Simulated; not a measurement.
# BaTaS3: one candidate structure, part 2 of 2

Where does BaTaS3 go from the start given, structure reported for this formula (P6_3/mmc, No. 194)?

DFT r2SCAN, scalar-relativistic, plane waves, PAW. The steps go on from the part before.

**4. Full relaxation**

Contents of input.yaml:

```yaml
crystal:
  lattice:
    - [6.9225078568, 0.0, 0.0]
    - [-3.4612539284, 5.9950676619, 0.0]
    - [0.0, 0.0, 5.7039269427]
  atoms:
    - { symbol: Ba, position: [0.3333333333, 0.6666666667, 0.75] }
    - { symbol: Ba, position: [0.6666666667, 0.3333333333, 0.25] }
    - { symbol: Ta, position: [0.0, 0.0, 0.0] }
    - { symbol: Ta, position: [0.0, 0.0, 0.5] }
    - { symbol: S, position: [0.169438539, 0.338877078, 0.25] }
    - { symbol: S, position: [0.830561461, 0.169438539, 0.75] }
    - { symbol: S, position: [0.661122922, 0.830561461, 0.25] }
    - { symbol: S, position: [0.830561461, 0.661122922, 0.75] }
    - { symbol: S, position: [0.169438539, 0.830561461, 0.25] }
    - { symbol: S, position: [0.338877078, 0.169438539, 0.75] }
basis:
  ecutwfc: 500
kpoints:
  mp_grid: { grid: [6, 6, 8] }
hamiltonian:
  xc: r2scan
scf:
  occupations: { method: gaussian, width: 0.1 }
output:
  forces: true
  stress: true
  eigenvalues: true
relax:
  adjacent_minimum: "off"
  f_tol: 0.01
  max_steps: 80
  cell: { stress_tol: 0.05 }
```

On the command line:

```console
$ dft run input.yaml --threads 1 --pin off --max-ram 2560MiB --backend cpu --events-out ev --progress --plain --runs-dir out
```

The program printed:

```text
Warning: RAYON_NUM_THREADS=1 ignored (pool sized by the plan → 1); use --threads N
Engine: dft, aarch64-unknown-linux-gnu
Pseudopotentials: kind: paw
Pseudopotential: Ba, paw, valence charge 10, recommended cutoff 500 eV (meta_gga), Ba.paw
Pseudopotential: Ta, paw, valence charge 13, recommended cutoff 500 eV (meta_gga), Ta.paw
Pseudopotential: S, paw, valence charge 6, recommended cutoff 500 eV (meta_gga), S.paw
Functional definition: r2SCAN
  parameter k0 = 0.174
  parameter k1 = 0.065
  parameter a1 = 4.9479
  exchange = r2scan_x(k0 = k0, k1 = k1, a1 = a1)
  correlation = r2scan_c
Crystal: 10 atoms, lattice volume = 236.718 Å³
Basis set: ecut = 500 eV, 6045 PW (Γ), exchange–correlation on 216×216×180 points (64 copies of the dense FFT grid, shifted against one another)
Bands: 51, of which v1, the nominal top of the filled ones, is band 41 counted from 1 (40 counted from 0)
Symmetry: 24 space group operations
Space group: P63/mmc (ITA 194), of the structure as read, at distance tolerance 6.2e-5 Å
k-points: 35 of 288
Non-local potential: Ba, projectors of the file, l = 0: 3, l = 1: 2, l = 2: 2, l = 3: 2
Non-local potential: Ta, projectors of the file, l = 0: 3, l = 1: 2, l = 2: 2, l = 3: 1
Non-local potential: S, projectors of the file, l = 0: 2, l = 1: 2, l = 2: 2
PAW form: soft (Blöchl's): semilocal exchange-correlation on the pseudo side does not see the compensation charge
PAW frozen core: Ba, regenerated for the run's functional (the file was generated under x = pbe(κ = 0.804, μ = 0.2195149727645171), c = pbe(β = 0.06672455060314922))
PAW frozen core: Ta, regenerated for the run's functional (the file was generated under x = pbe(κ = 0.804, μ = 0.2195149727645171), c = pbe(β = 0.06672455060314922))
PAW frozen core: S, regenerated for the run's functional (the file was generated under x = pbe(κ = 0.804, μ = 0.2195149727645171), c = pbe(β = 0.06672455060314922))
PAW one-centre angular grid: Ba, 302 points (default); XC on 160 Gauss nodes
PAW one-centre angular grid: Ta, 590 points (default); XC on 160 Gauss nodes
PAW one-centre angular grid: S, 302 points (default); XC on 160 Gauss nodes
Initial density: superposition of atomic densities (neutral atoms: chi_scale 0, normalization atom), corrected by the library's trained network
Initial wavefunctions: pseudopotential atomic-orbital guess
Functional: x = r2scan, c = r2scan; τ floored in thin density (d = 2e-4 eV/Å³)
SCF iter   1: F=—  HF=-37269.841165 eV  |F-HF|=—  |Δ(HF+E_count)|=         —  Δρ=5.24e-3  dr2=7.39e-2  dr2_τ=1.11e-1  ethr=1.77e-3  ⟨swp⟩=9.2  Hψ=8754  notcnv=0
preconditioner: auto → Kerker (q_TF=auto, 2.286 Å⁻¹)  [metal: Δε(μ)=0.061 eV  Ē_g=9.981 eV  σ=0.100 eV  W_gap=0.33  n_scr=46 (ndim 8)  ℏωp=19.0 eV  f_vac=0.000  D(μ)=1.94/eV (n_scr^D=8)]
SCF iter   2: F=—  HF=-37270.002785 eV  |F-HF|=—  |Δ(HF+E_count)|=   1.62e-1  Δρ=3.38e-3  dr2=3.13e-2  dr2_τ=1.20e-3  ethr=9.01e-5  ⟨swp⟩=2.0  Hψ=3320  notcnv=0  defer=125
SCF iter   3: F=—  HF=-37269.999472 eV  |F-HF|=—  |Δ(HF+E_count)|=   3.31e-3  Δρ=6.70e-4  dr2=2.55e-3  dr2_τ=1.21e-4  ethr=3.81e-5  ⟨swp⟩=2.0  Hψ=2705  notcnv=0  defer=125
SCF iter   4: F=—  HF=-37269.999441 eV  |F-HF|=—  |Δ(HF+E_count)|=   3.09e-5  Δρ=2.59e-4  dr2=3.61e-4  dr2_τ=3.47e-5  ethr=3.11e-6  ⟨swp⟩=2.0  Hψ=2319  notcnv=0  defer=125
SCF iter   5: F=—  HF=-37269.999396 eV  |F-HF|=—  |Δ(HF+E_count)|=   4.46e-5  Δρ=1.15e-4  dr2=7.88e-5  dr2_τ=3.40e-6  ethr=4.40e-7  ⟨swp⟩=2.1  Hψ=2672  notcnv=0  defer=125
SCF iter   6: F=—  HF=-37269.999309 eV  |F-HF|=—  |Δ(HF+E_count)|=   8.77e-5  Δρ=2.37e-5  dr2=2.73e-6  dr2_τ=6.22e-8  ethr=9.61e-8  ⟨swp⟩=2.0  Hψ=2815  notcnv=0  defer=125
SCF iter   7: F=-37269.999309 eV  HF=-37269.999309 eV  |F-HF|=2.11e-8  |Δ(HF+E_count)|=   4.90e-7  Δρ=4.68e-6  dr2=8.03e-8  dr2_τ=2.05e-9  ethr=1.22e-10  ⟨swp⟩=11.9  Hψ=10176  notcnv=0
SCF 1 converged in 7 iterations: F = -37269.999309 eV  dr2 = 8.03e-8
relax step   1: F+E_penalty+E_count = -37269.99930906 eV  Δ(F+E_penalty+E_count) = +0.000e0 eV  max|allowed force component| = 1.436e-2 eV/Å  Δτ_max = 0.0000 Å  P = +0.035 GPa  Ω = 236.718 Å³  (7 SCF iters, dr2 threshold 1.00e-7 eV, accepted)
Crystal: 10 atoms, lattice volume = 236.767 Å³
Basis set: ecut = 500 eV, 6033 PW (Γ), exchange–correlation on 216×216×180 points (64 copies of the dense FFT grid, shifted against one another)
Initial density: handed on by an earlier stage of this run
Initial wavefunctions: those handed on with the density
iter 1 solved again at ethr=6.01e-8 eV; its pass at ethr=3.10e-3 eV (dr2=4.93e-5 eV) is discarded
SCF iter   1: F=—  HF=-37269.999141 eV  |F-HF|=—  |Δ(HF+E_count)|=         —  Δρ=1.99e-4  dr2=9.30e-5  dr2_τ=2.54e-4  ethr=6.01e-8  ⟨swp⟩=3.3  Hψ=9617  notcnv=0
preconditioner: auto → Kerker (q_TF=auto, 2.286 Å⁻¹)  [metal: Δε(μ)=0.081 eV  Ē_g=9.948 eV  σ=0.100 eV  W_gap=0.42  n_scr=46 (ndim 8)  ℏωp=19.0 eV  f_vac=0.000  D(μ)=1.99/eV (n_scr^D=8)]
SCF iter   2: F=—  HF=-37269.999464 eV  |F-HF|=—  |Δ(HF+E_count)|=   3.23e-4  Δρ=1.09e-4  dr2=2.99e-5  dr2_τ=1.13e-6  ethr=6.01e-8  ⟨swp⟩=2.3  Hψ=3194  notcnv=0
SCF iter   3: F=—  HF=-37269.999384 eV  |F-HF|=—  |Δ(HF+E_count)|=   7.98e-5  Δρ=3.81e-5  dr2=5.62e-6  dr2_τ=5.82e-7  ethr=3.65e-8  ⟨swp⟩=2.9  Hψ=2998  notcnv=0
SCF iter   4: F=—  HF=-37269.999385 eV  |F-HF|=—  |Δ(HF+E_count)|=   1.16e-6  Δρ=1.47e-5  dr2=6.61e-7  dr2_τ=3.77e-8  ethr=6.86e-9  ⟨swp⟩=2.3  Hψ=2681  notcnv=0
SCF iter   5: F=—  HF=-37269.999385 eV  |F-HF|=—  |Δ(HF+E_count)|=   3.96e-7  Δρ=4.66e-6  dr2=7.48e-8  dr2_τ=5.83e-9  ethr=8.07e-10  ⟨swp⟩=2.3  Hψ=3036  notcnv=0
SCF iter   6: F=-37269.999386 eV  HF=-37269.999386 eV  |F-HF|=9.68e-10  |Δ(HF+E_count)|=   2.47e-8  Δρ=9.22e-7  dr2=2.51e-9  dr2_τ=8.07e-11  ethr=4.49e-11  ⟨swp⟩=6.7  Hψ=7197  notcnv=0
SCF 2 converged in 6 iterations: F = -37269.999386 eV  dr2 = 2.51e-9
relax step   2: F+E_penalty+E_count = -37269.99938551 eV  Δ(F+E_penalty+E_count) = -7.645e-5 eV  max|allowed force component| = 8.047e-3 eV/Å  Δτ_max = 0.0008 Å  P = +0.012 GPa  Ω = 236.767 Å³  energy of the carried Pulay correction = -5.888e-6 eV  (6 SCF iters, dr2 threshold 3.68e-8 eV, accepted)
Crystal: 10 atoms, lattice volume = 236.803 Å³
iter 1 solved again at ethr=1.37e-8 eV; its pass at ethr=3.10e-3 eV (dr2=1.13e-5 eV) is discarded
SCF iter   1: F=—  HF=-37269.999478 eV  |F-HF|=—  |Δ(HF+E_count)|=         —  Δρ=9.05e-5  dr2=1.85e-5  dr2_τ=5.27e-5  ethr=1.37e-8  ⟨swp⟩=3.3  Hψ=9602  notcnv=0
preconditioner: auto → Kerker (q_TF=auto, 2.286 Å⁻¹)  [metal: Δε(μ)=0.083 eV  Ē_g=9.947 eV  σ=0.100 eV  W_gap=0.44  n_scr=46 (ndim 8)  ℏωp=19.0 eV  f_vac=0.000  D(μ)=2.02/eV (n_scr^D=8)]
SCF iter   2: F=—  HF=-37269.999546 eV  |F-HF|=—  |Δ(HF+E_count)|=   6.86e-5  Δρ=4.97e-5  dr2=6.05e-6  dr2_τ=2.15e-7  ethr=1.37e-8  ⟨swp⟩=2.0  Hψ=3185  notcnv=0
SCF iter   3: F=—  HF=-37269.999546 eV  |F-HF|=—  |Δ(HF+E_count)|=   1.08e-8  Δρ=1.54e-5  dr2=8.17e-7  dr2_τ=6.29e-8  ethr=7.38e-9  ⟨swp⟩=2.4  Hψ=2962  notcnv=0
SCF iter   4: F=—  HF=-37269.999547 eV  |F-HF|=—  |Δ(HF+E_count)|=   3.27e-7  Δρ=5.70e-6  dr2=8.11e-8  dr2_τ=5.14e-9  ethr=9.97e-10  ⟨swp⟩=2.6  Hψ=2989  notcnv=0
SCF iter   5: F=-37269.999547 eV  HF=-37269.999547 eV  |F-HF|=2.36e-9  |Δ(HF+E_count)|=   6.16e-8  Δρ=1.66e-6  dr2=1.09e-8  dr2_τ=1.41e-9  ethr=6.40e-11  ⟨swp⟩=5.9  Hψ=6787  notcnv=0
SCF 3 converged in 5 iterations: F = -37269.999547 eV  dr2 = 1.09e-8
relax step   3: F+E_penalty+E_count = -37269.99954662 eV  Δ(F+E_penalty+E_count) = -1.611e-4 eV  max|allowed force component| = 1.317e-3 eV/Å  Δτ_max = 0.0003 Å  P = -0.001 GPa  Ω = 236.803 Å³  energy of the carried Pulay correction = -1.035e-5 eV  (5 SCF iters, dr2 threshold 5.24e-8 eV, accepted)
Initial wavefunctions: pseudopotential atomic-orbital guess (no wavefunctions were taken with the density)
iter 1 solved again at ethr=8.58e-7 eV; its pass at ethr=3.10e-3 eV (dr2=7.03e-4 eV) is discarded
SCF iter   1: F=—  HF=-37269.999640 eV  |F-HF|=—  |Δ(HF+E_count)|=         —  Δρ=2.58e-6  dr2=1.09e-8  dr2_τ=6.15e-9  ethr=8.58e-7  ⟨swp⟩=3.1  Hψ=12819  notcnv=0
eigensolver tolerance schedule: the retry pair's looser diagonalisation over-reported the residual by 64719.24 of it (diagonalisation noise at an unbounded share of the residual, at the tolerance the schedule requests for it); recorded, not acted on — ethr = c·dr2/N_el stays at c = 1.0e-1
preconditioner: auto → Kerker (q_TF=auto, 2.286 Å⁻¹)  [metal: Δε(μ)=0.082 eV  Ē_g=9.948 eV  σ=0.100 eV  W_gap=0.43  n_scr=46 (ndim 8)  ℏωp=19.0 eV  f_vac=0.000  D(μ)=2.02/eV (n_scr^D=8)]
SCF iter   2: F=—  HF=-37269.999557 eV  |F-HF|=—  |Δ(HF+E_count)|=   8.33e-5  Δρ=1.58e-6  dr2=7.85e-9  dr2_τ=1.00e-9  ethr=1.33e-11  ⟨swp⟩=4.0  Hψ=5173  notcnv=0
SCF iter   3: F=—  HF=-37269.999557 eV  |F-HF|=—  |Δ(HF+E_count)|=   1.82e-9  Δρ=8.34e-7  dr2=2.00e-9  dr2_τ=1.35e-10  ethr=9.57e-12  ⟨swp⟩=2.3  Hψ=2248  notcnv=0
SCF iter   4: F=—  HF=-37269.999557 eV  |F-HF|=—  |Δ(HF+E_count)|=   1.10e-9  Δρ=2.49e-7  dr2=2.44e-10  dr2_τ=4.51e-11  ethr=2.43e-12  ⟨swp⟩=2.0  Hψ=2453  notcnv=0
SCF iter   5: F=—  HF=-37269.999557 eV  |F-HF|=—  |Δ(HF+E_count)|=  4.37e-11  Δρ=2.07e-7  dr2=1.22e-10  dr2_τ=1.08e-11  ethr=1.00e-12  ⟨swp⟩=8.5  Hψ=7615  notcnv=0
SCF iter   6: F=-37269.999557 eV  HF=-37269.999557 eV  |F-HF|=7.28e-12  |Δ(HF+E_count)|=  2.91e-11  Δρ=7.73e-8  dr2=1.58e-11  dr2_τ=1.34e-12  ethr=1.00e-12  ⟨swp⟩=4.3  Hψ=5541  notcnv=0
SCF 4 converged in 6 iterations: F = -37269.999557 eV  dr2 = 1.58e-11
relax step   4: F+E_penalty+E_count = -37269.99955703 eV  Δ(F+E_penalty+E_count) = -1.041e-5 eV  max|allowed force component| = 1.308e-3 eV/Å  Δτ_max = 0.0000 Å  P = -0.001 GPa  Ω = 236.803 Å³  stress off target by 3.17e-3 GPa  SCF on the basis re-selected at this cell (its energy is not comparable with the rows above)  (6 SCF iters)
basis re-selected at this cell: Δ(F+E_penalty+E_count) = -1.041e-5 eV, ΔP = +0.000 GPa vs the last step (what re-selecting the basis moved, of the pressure what is left beyond the Pulay correction that the steps carried, after the strain that the cell walked since its last selection, with what the two solves' SCF thresholds leave and, on support functions, any second-order correction that the steps lacked; it is no measure of the basis error at this ecutwfc). This SCF's stress stands 3.17e-3 GPa from its target on what of the cell is left free (relax.cell.stress_tol is 5.00e-2 GPa) and its largest allowed force component is 1.31e-3 eV/Å (relax.f_tol is 1.00e-2 eV/Å): within both
SCF converged after 6 iterations
Free energy (F): -37269.999557 eV
Harris-Foulkes:  -37269.999557 eV  (|F-HF|=7.28e-12)
Internal energy: -37269.989479 eV  (E = F + TS)
E sigma→0 (E₀):  -37269.994518 eV
Entropy (-TS):   -0.010078 eV (-1.008 meV/atom)
Fermi energy:    10.073262 eV
--- Per-component energies (eV) ---
  E_band       = -527.652985
  E_kinetic    = 1714.031188
  E_local      = -3837.567313  (includes V_loc(G=0)·N_el)
  E_nonlocal   = 308.166728
  E_hartree    = 1438.855698
  E_xc         = -1278.544194
  E_vxc        = -1311.785945  (∫ρ·V_xc dr)
  E_paw        = -31005.359071  (= ΣΔE_a)
  E_vpaw       = -341.189666  (= ΣTr[D̂ρ^β])
  E_aug_tail   = 0.000169  (compensation charges beyond the density's cutoff)
  E_vtau       = 62.980431  (kinetic-family band-sum trace: ∫τ·v_τ [+ j·A + Jᵃ·Aᵃ] dr)
  E_ewald      = -4607.542356
  E_core_change = -2.030329  (= ΣΔE_core)
  E_smearing   = -0.010078  (= −TS)
  E_closure    = -0.000000  (closes the sum)
  Σ components = -37269.999557   (vs F -37269.999557, Δ=0.00e0)
--- Forces (eV/Å), atoms counted from 1 ---
  atom   1  Ba    -0.00000000     0.00000000    -0.00000000
  atom   2  Ba     0.00000000    -0.00000000     0.00000000
  atom   3  Ta    -0.00000000    -0.00000000     0.00000000
  atom   4  Ta    -0.00000000    -0.00000000     0.00000000
  atom   5  S     -0.00000000    -0.00130800    -0.00000000
  atom   6  S      0.00113276    -0.00065400    -0.00000000
  atom   7  S      0.00113276     0.00065400    -0.00000000
  atom   8  S      0.00000000     0.00130800     0.00000000
  atom   9  S     -0.00113276     0.00065400     0.00000000
  atom  10  S     -0.00113276    -0.00065400     0.00000000
  max |Σ_I F_I| component: 2.97e-17 eV/Å
--- Stress (GPa, compression-positive) ---
       -0.000227       0.000000      -0.000000
       -0.000000      -0.000227       0.000000
       -0.000000       0.000000      -0.003174
  P = ⅓ Tr σ = -0.0012 GPa (-0.012 kbar)
--- Band table (eV; the first three rows and the last of 35) ---
  k-point 0: bands = ["-61.4043", "-61.3464", "-27.5371", "-27.3619", "-27.3619", "-27.2443", "-27.2443", "-26.6365", "-19.6014", "-19.5863", "-5.2586", "-4.5841", "-4.5841", "-4.4908", "-4.4908", "-4.4559", "-4.3457", "-3.7043", "-3.7043", "-3.6884", "-3.5283", "-3.5283", "2.6048", "3.6125", "4.2480", "4.2480", "4.8177", "5.3694", "5.3694", "5.6712", "5.6712", "5.9883", "5.9883", "6.1550", "6.1550", "7.1347", "7.3223", "7.9564", "8.0606", "8.0606", "8.4842", "9.8654", "9.8654", "11.0270", "11.0270", "11.7753", "11.7753", "12.9976", "13.0159", "13.0382", "13.3517"]
  k-point 1: bands = ["-61.4021", "-61.3486", "-27.5048", "-27.3575", "-27.3575", "-27.2488", "-27.2488", "-26.6730", "-19.6007", "-19.5867", "-5.2472", "-4.5649", "-4.5649", "-4.5365", "-4.4789", "-4.4789", "-4.3049", "-3.7157", "-3.7157", "-3.6595", "-3.5536", "-3.5536", "2.7160", "3.6159", "4.2935", "4.2935", "4.8923", "5.2492", "5.2492", "5.4669", "5.4669", "6.0190", "6.0190", "6.4712", "6.4712", "7.1410", "7.1759", "8.0323", "8.0570", "8.0570", "8.4182", "9.9046", "9.9046", "11.0310", "11.0310", "11.8452", "11.8452", "12.6613", "13.0466", "13.1103", "13.3448"]
  k-point 2: bands = ["-61.3959", "-61.3549", "-27.4121", "-27.3449", "-27.3449", "-27.2617", "-27.2617", "-26.7758", "-19.5987", "-19.5880", "-5.2120", "-4.7115", "-4.5141", "-4.5141", "-4.4487", "-4.4487", "-4.1883", "-3.7437", "-3.7437", "-3.6381", "-3.6201", "-3.6201", "3.0191", "3.6732", "4.4192", "4.4192", "5.0277", "5.0368", "5.0368", "5.2552", "5.2552", "5.9342", "5.9342", "6.5955", "7.0055", "7.0055", "7.2964", "8.1114", "8.1114", "8.2391", "8.4028", "10.0177", "10.0177", "10.8821", "10.8821", "12.0107", "12.1148", "12.1148", "13.1252", "13.1333", "13.1642"]
  k-point 34: bands = ["-61.3754", "-61.3754", "-27.3035", "-27.3035", "-27.3035", "-27.3035", "-27.1011", "-27.1011", "-19.5925", "-19.5925", "-5.0369", "-5.0369", "-4.8205", "-4.8205", "-4.3430", "-4.3430", "-3.7574", "-3.7574", "-3.7539", "-3.7539", "-3.3935", "-3.3935", "4.2310", "4.2310", "4.5725", "4.5725", "4.6220", "4.6220", "4.8417", "4.8417", "5.6411", "5.6411", "5.7198", "5.7198", "6.7487", "6.7487", "7.0577", "7.0577", "7.4858", "7.4858", "10.4391", "10.4391", "10.7649", "10.7649", "10.8579", "10.8579", "12.5198", "12.5198", "13.3061", "13.3061", "13.5960"]
--- Relaxed structure (3 steps of the walk, 3 accepted, 1 SCFs on fresh bases) ---
  F+E_penalty+E_count = -37269.99955703 eV   max|allowed force component| = 1.308e-3 eV/Å   (the final SCF, on the basis selected at the relaxed cell)
  cell:  # Å, volume = 236.8033 Å³
    - [6.927722293038476, -4.597822084794371e-33, 5.724827302844554e-34]
    - [-3.463861146519238, 5.999583496135104, 1.9593344951755624e-34]
    - [4.717076147900047e-34, 4.587587783055732e-34, 5.69739337319072]
  atoms:
    - { symbol: Ba, position: [0.33333333333333337, 0.6666666666666667, 0.7500000000000001] }
    - { symbol: Ba, position: [0.6666666666666667, 0.33333333333333337, 0.25000000000000006] }
    - { symbol: Ta, position: [-4.456303873497531e-21, 3.6169806034954436e-21, -8.792964240061474e-39] }
    - { symbol: Ta, position: [-4.456303873497537e-21, 3.616980603495437e-21, 0.5000000000000001] }
    - { symbol: S, position: [0.1694754318598703, 0.3389508637197406, 0.25000000000000006] }
    - { symbol: S, position: [0.8305245681401298, 0.1694754318598703, 0.7500000000000001] }
    - { symbol: S, position: [0.6610491362802595, 0.8305245681401298, 0.25000000000000006] }
    - { symbol: S, position: [0.8305245681401296, 0.6610491362802595, 0.7500000000000001] }
    - { symbol: S, position: [0.16947543185987027, 0.8305245681401298, 0.25000000000000006] }
    - { symbol: S, position: [0.3389508637197406, 0.1694754318598703, 0.7500000000000001] }
```

Run time: 4.4 min. Hardware: 1 thread of Arm Neoverse V1, shared host; peak memory 1.2 GiB.

Relaxation path:

| step | energy from step 1 (eV/cell) | largest force component (eV/Å) | pressure (GPa) | volume (Å³) |
| --- | --- | --- | --- | --- |
| 1 | 0.0000 | 0.0144 | 0.03 | 236.72 |
| 2 | -0.0001 | 0.0080 | 0.01 | 236.77 |
| 3 | -0.0002 | 0.0013 | 0.00 | 236.80 |
| 4 | -0.0002 | 0.0013 | 0.00 | 236.80 |

Step 1 is the start. Step 4 repeats the geometry before it on a plane-wave basis chosen anew for that cell, so its energy need not be comparable with the rows above.

|  | before | after | change |
| --- | --- | --- | --- |
| a (Å) | 6.923 | 6.928 | +0.1 % |
| b (Å) | 6.923 | 6.928 | +0.1 % |
| c (Å) | 5.704 | 5.697 | -0.1 % |
| volume (Å³/atom) | 23.67 | 23.68 | 0.0 % |
| shortest distance (Å) | 2.482 | 2.483 | 0.0 % |
| space group (0.01 Å) | P6_3/mmc | P6_3/mmc | same |

The run keeps the 24 symmetry operations of the start, so it could not have lowered the symmetry.

**5. Variant: occupations.method methfessel_paxton, occupations.width 0.15**

Contents of input.yaml:

```yaml
crystal:
  lattice:
    - [6.927722293, 0.0, 0.0]
    - [-3.4638611465, 5.9995834961, 0.0]
    - [0.0, 0.0, 5.6973933732]
  atoms:
    - { symbol: Ba, position: [0.3333333333, 0.6666666667, 0.75] }
    - { symbol: Ba, position: [0.6666666667, 0.3333333333, 0.25] }
    - { symbol: Ta, position: [0.0, 0.0, 0.0] }
    - { symbol: Ta, position: [0.0, 0.0, 0.5] }
    - { symbol: S, position: [0.1694754319, 0.3389508637, 0.25] }
    - { symbol: S, position: [0.8305245681, 0.1694754319, 0.75] }
    - { symbol: S, position: [0.6610491363, 0.8305245681, 0.25] }
    - { symbol: S, position: [0.8305245681, 0.6610491363, 0.75] }
    - { symbol: S, position: [0.1694754319, 0.8305245681, 0.25] }
    - { symbol: S, position: [0.3389508637, 0.1694754319, 0.75] }
basis:
  ecutwfc: 500
kpoints:
  mp_grid: { grid: [6, 6, 8] }
hamiltonian:
  xc: r2scan
scf:
  occupations: { method: methfessel_paxton, width: 0.15 }
output:
  forces: true
  eigenvalues: true
  stress: true
```

On the command line:

```console
$ dft run input.yaml --threads 1 --pin off --max-ram 2560MiB --backend cpu --events-out ev --progress --plain --runs-dir out
```

The program printed (excerpt; [...] marks lines left out):

```text
Warning: RAYON_NUM_THREADS=1 ignored (pool sized by the plan → 1); use --threads N
[...]
[... 5 set-up lines as earlier in the session ...]
[...]
Crystal: 10 atoms, lattice volume = 236.803 Å³
[...]
  atom   5  S      0.00000000     0.00124554    -0.00000000
  atom   6  S     -0.00107867     0.00062277     0.00000000
  atom   7  S     -0.00107867    -0.00062277     0.00000000
  atom   8  S      0.00000000    -0.00124554     0.00000000
[...]
--- Stress (GPa, compression-positive) ---
       -0.001235       0.000000       0.000000
        0.000000      -0.001235       0.000000
        0.000000       0.000000      -0.022159
  P = ⅓ Tr σ = -0.0082 GPa (-0.082 kbar)
--- Band table (eV; the first three rows and the last of 35) ---
[...]
```

Wall time 65 s (1 thread of Arm Neoverse V1, shared host); peak memory 1.2 GiB.

```tsv
run	ending	energy change	pressure (GPa)	gap (eV)	force (eV/Å)	cycles	time
step 4	converged	0	0.0	0.00	0.00	-	4.4 min
variant	converged	0.0 meV/atom (σ→0)	0.0	0.00	0.00	7	65 s
```

Changing the smearing leaves the energy as it was (0.0 meV/atom).

**6. Results**

The summary covers parts 1 to 2. Changes of volume or cell count from the first structure of part 1.

Formation energies count from the elements, computed with the same settings in runs not shown here.

```
                          quantity                                                                       value
                              cell  a = 6.928 Å, b = 6.928 Å, c = 5.697 Å, α = 90.00°, β = 90.00°, γ = 120.00°
                       space group                                                          P6_3/mmc (No. 194)
                            volume                                                               23.68 Å³/atom
                   gap on the mesh                                                                none (metal)
formation energy from the elements                                                              -1.754 eV/atom
```

The space group stayed P6_3/mmc, and from the first guess the volume went from 23.31 to 23.68 Å³/atom. With -1.75 eV/atom it lies under the elements, which doesn't yet make it stable against other compounds of them. The runs treat Ta without spin-orbit coupling.
